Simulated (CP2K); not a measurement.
# HfB (Fm-3m) in CP2K: a series of runs, part 2 of 2

CP2K 2026.2.

## (3) Single point, LDA, 12.08 Å³/atom (volume scaled by 0.98)

File hfb_eos.inp:

```
&GLOBAL
  PROJECT hfb_eos
  RUN_TYPE ENERGY_FORCE
  PRINT_LEVEL LOW
&END GLOBAL
&FORCE_EVAL
  METHOD QS
  STRESS_TENSOR ANALYTICAL
  &DFT
    BASIS_SET_FILE_NAME BASIS_MOLOPT_UZH
    POTENTIAL_FILE_NAME GTH_POTENTIALS
    WFN_RESTART_FILE_NAME previous-RESTART.kp
    &MGRID
      CUTOFF 450
      REL_CUTOFF 60
      NGRIDS 4
    &END MGRID
    &QS
      METHOD GPW
      EPS_DEFAULT 1.0E-9
    &END QS
    &KPOINTS
      SCHEME MONKHORST-PACK 10 10 10
      GAMMA_CENTERED T
      SYMMETRY T
      SYMMETRY_BACKEND SPGLIB
    &END KPOINTS
    &SCF
      SCF_GUESS RESTART
      EPS_SCF 1.0E-6
      MAX_SCF 100
      ADDED_MOS 13
      CHOLESKY OFF
      EPS_EIGVAL 1.0E-7
      &DIAGONALIZATION ON
        ALGORITHM STANDARD
      &END DIAGONALIZATION
      &MIXING ON
        METHOD BROYDEN_MIXING
        ALPHA 0.4
        BETA 1.5
        NBUFFER 8
      &END MIXING
      &SMEAR ON
        METHOD FERMI_DIRAC
        ELECTRONIC_TEMPERATURE [K] 580.226
      &END SMEAR
    &END SCF
    &XC
      &XC_FUNCTIONAL
        &LDA_X
        &END LDA_X
        &LDA_C_PW
        &END LDA_C_PW
      &END XC_FUNCTIONAL
    &END XC
    &PRINT
      &KPOINTS ON
      &END KPOINTS
      &MULLIKEN ON
      &END MULLIKEN
      &MO ON
        ENERGIES T
        OCCUPATION_NUMBERS T
        &EACH
          QS_SCF 0
        &END EACH
        ADD_LAST NUMERIC
      &END MO
    &END PRINT
  &END DFT
  &SUBSYS
    &CELL
      A 3.2449076126 0.0000000000 0.0000000000
      B 1.6224538062 2.8101724254 0.0000000000
      C 1.6224538062 0.9367241418 2.6494559711
      PERIODIC XYZ
    &END CELL
    &COORD
      Hf  3.2449076125 1.8734482836 1.3247279856
      B   0.0000000000 0.0000000000 0.0000000000
    &END COORD
    &KIND Hf
      BASIS_SET TZVP-MOLOPT-PBE-GTH-q12
      POTENTIAL GTH-PADE-q12
    &END KIND
    &KIND B
      BASIS_SET TZVP-MOLOPT-PBE-GTH-q3
      POTENTIAL GTH-PADE-q3
    &END KIND
    &PRINT
      &ATOMIC_COORDINATES ON
      &END ATOMIC_COORDINATES
      &CELL ON
      &END CELL
    &END PRINT
  &END SUBSYS
  &PRINT
    &FORCES ON
    &END FORCES
    &STRESS_TENSOR ON
    &END STRESS_TENSOR
  &END PRINT
&END FORCE_EVAL
```

Potentials or basis: GTH_POTENTIALS Hf GTH-PADE-q12, B GTH-PADE-q3; TZVP-MOLOPT-PBE-GTH basis.

Started as:

```
> OMP_NUM_THREADS=1 cp2k.psmp -i hfb_eos.inp -o hfb_eos.out
```

The run converged. Its results:

```yaml
Free_energy: -1435.0593 eV
Pressure: -51.3 GPa
Band_gap_on_the_k_mesh: none (metal or under the smearing width)
Mulliken_charges: Hf -5.91; B +5.91 e
```

Caveat: Mulliken charges move with the basis; the basis of atomic orbitals isn't converged, which shifts pressures, moduli and gaps; the run breaks the cell's symmetry a little.

## (4) Single point, LDA, 12.57 Å³/atom (volume scaled by 1.02)

hfb_eos.inp, as its differences from that of step 3:

```diff
@@ -73,5 +73,5 @@
     &CELL
-      A 3.2449076126 0.0000000000 0.0000000000
-      B 1.6224538062 2.8101724254 0.0000000000
-      C 1.6224538062 0.9367241418 2.6494559711
+      A 3.2884686174 0.0000000000 0.0000000000
+      B 1.6442343087 2.8478973622 0.0000000000
+      C 1.6442343087 0.9492991208 2.6850233826
       PERIODIC XYZ
@@ -79,3 +79,3 @@
     &COORD
-      Hf  3.2449076125 1.8734482836 1.3247279856
+      Hf  3.2884686174 1.8985982415 1.3425116913
       B   0.0000000000 0.0000000000 0.0000000000
```

Started as:

```
> OMP_NUM_THREADS=1 cp2k.psmp -i hfb_eos.inp -o hfb_eos.out
```

It converged, with:

```
Free energy            : -1434.7291 eV
Pressure               : -55.8 GPa
Band gap on the k mesh : none (metal or under the smearing width)
Mulliken charges       : Hf -5.91; B +5.91 e
```

Caveat: Mulliken charges move with the basis; the basis of atomic orbitals isn't converged, which shifts pressures, moduli and gaps.

## (5) Single point, LDA, 11.83 Å³/atom (volume scaled by 0.96)

hfb_eos.inp, as its differences from that of step 4:

```diff
@@ -73,5 +73,5 @@
     &CELL
-      A 3.2884686174 0.0000000000 0.0000000000
-      B 1.6442343087 2.8478973622 0.0000000000
-      C 1.6442343087 0.9492991208 2.6850233826
+      A 3.2226815204 0.0000000000 0.0000000000
+      B 1.6113407602 2.7909240650 0.0000000000
+      C 1.6113407602 0.9303080217 2.6313084429
       PERIODIC XYZ
@@ -79,3 +79,3 @@
     &COORD
-      Hf  3.2884686174 1.8985982415 1.3425116913
+      Hf  3.2226815204 1.8606160434 1.3156542214
       B   0.0000000000 0.0000000000 0.0000000000
```

Started as:

```
> OMP_NUM_THREADS=1 cp2k.psmp -i hfb_eos.inp -o hfb_eos.out
```

It converged, with:

```
Free energy            : -1435.2110 eV
Pressure               : -47.9 GPa
Band gap on the k mesh : none (metal or under the smearing width)
Mulliken charges       : Hf -5.88; B +5.88 e
```

Caveat: Mulliken charges move with the basis; the basis of atomic orbitals isn't converged, which shifts pressures, moduli and gaps; the run breaks the cell's symmetry a little.

## (6) Single point, LDA, 12.82 Å³/atom (volume scaled by 1.04)

hfb_eos.inp, as its differences from that of step 5:

```diff
@@ -73,5 +73,5 @@
     &CELL
-      A 3.2226815204 0.0000000000 0.0000000000
-      B 1.6113407602 2.7909240650 0.0000000000
-      C 1.6113407602 0.9303080217 2.6313084429
+      A 3.3098229081 0.0000000000 0.0000000000
+      B 1.6549114540 2.8663907204 0.0000000000
+      C 1.6549114540 0.9554635735 2.7024590880
       PERIODIC XYZ
@@ -79,3 +79,3 @@
     &COORD
-      Hf  3.2226815204 1.8606160434 1.3156542214
+      Hf  3.3098229081 1.9109271469 1.3512295440
       B   0.0000000000 0.0000000000 0.0000000000
```

Potentials or basis: GTH_POTENTIALS Hf GTH-PADE-q12, B GTH-PADE-q3; TZVP-MOLOPT-PBE-GTH basis.

Started as:

```
> OMP_NUM_THREADS=1 cp2k.psmp -i hfb_eos.inp -o hfb_eos.out
```

It converged, with:

```
Free energy            : -1434.5600 eV
Pressure               : -57.5 GPa
Band gap on the k mesh : none (metal or under the smearing width)
Mulliken charges       : Hf -5.91; B +5.91 e
```

Caveat: Mulliken charges move with the basis; the basis of atomic orbitals isn't converged, which shifts pressures, moduli and gaps.

## (7) Single point, LDA, 11.59 Å³/atom (volume scaled by 0.94)

hfb_eos.inp, as its differences from that of step 6:

```diff
@@ -73,5 +73,5 @@
     &CELL
-      A 3.3098229081 0.0000000000 0.0000000000
-      B 1.6549114540 2.8663907204 0.0000000000
-      C 1.6549114540 0.9554635735 2.7024590880
+      A 3.2001445487 0.0000000000 0.0000000000
+      B 1.6000722743 2.7714064749 0.0000000000
+      C 1.6000722743 0.9238021583 2.6129070825
       PERIODIC XYZ
@@ -79,3 +79,3 @@
     &COORD
-      Hf  3.3098229081 1.9109271469 1.3512295440
+      Hf  3.2001445486 1.8476043166 1.3064535413
       B   0.0000000000 0.0000000000 0.0000000000
```

Started as:

```
> OMP_NUM_THREADS=1 cp2k.psmp -i hfb_eos.inp -o hfb_eos.out
```

It converged, with:

- Free energy: -1435.3528 eV
- Pressure: -43.3 GPa
- Band gap on the k mesh: none (metal or under the smearing width)
- Mulliken charges: Hf -5.85; B +5.85 e

Caveat: Mulliken charges move with the basis; the basis of atomic orbitals isn't converged, which shifts pressures, moduli and gaps.

## (8) Single point, LDA, 13.07 Å³/atom (volume scaled by 1.06)

hfb_eos.inp, as its differences from that of step 7:

```diff
@@ -73,5 +73,5 @@
     &CELL
-      A 3.2001445487 0.0000000000 0.0000000000
-      B 1.6000722743 2.7714064749 0.0000000000
-      C 1.6000722743 0.9238021583 2.6129070825
+      A 3.3309051511 0.0000000000 0.0000000000
+      B 1.6654525755 2.8846484784 0.0000000000
+      C 1.6654525755 0.9615494928 2.7196726673
       PERIODIC XYZ
@@ -79,3 +79,3 @@
     &COORD
-      Hf  3.2001445486 1.8476043166 1.3064535413
+      Hf  3.3309051511 1.9230989856 1.3598363336
       B   0.0000000000 0.0000000000 0.0000000000
```

Started as:

```
> OMP_NUM_THREADS=1 cp2k.psmp -i hfb_eos.inp -o hfb_eos.out
```

The run converged. Its results:

```yaml
Free_energy: -1434.3848 eV
Pressure: -58.1 GPa
Band_gap_on_the_k_mesh: none (metal or under the smearing width)
Mulliken_charges: Hf -5.89; B +5.89 e
```

Caveat: Mulliken charges move with the basis; the basis of atomic orbitals isn't converged, which shifts pressures, moduli and gaps.

## (9) Equation of state, LDA

Potentials or basis: GTH_POTENTIALS Hf GTH-PADE-q12, B GTH-PADE-q3; TZVP-MOLOPT-PBE-GTH basis.

This step only gathers the single runs of the series.

Results:

```yaml
Equilibrium_volume: outside the volumes run
```

Energy against volume, from the lowest point:
| volume (Å³/atom) | energy (meV/atom) |
| --- | --- |
| 11.587 | 0.00 |
| 11.833 | 70.92 |
| 12.080 | 146.74 |
| 12.326 | 228.20 |
| 12.573 | 311.87 |
| 12.819 | 396.38 |
| 13.066 | 484.03 |

Caveat: the basis of atomic orbitals isn't converged, which shifts pressures, moduli and gaps.
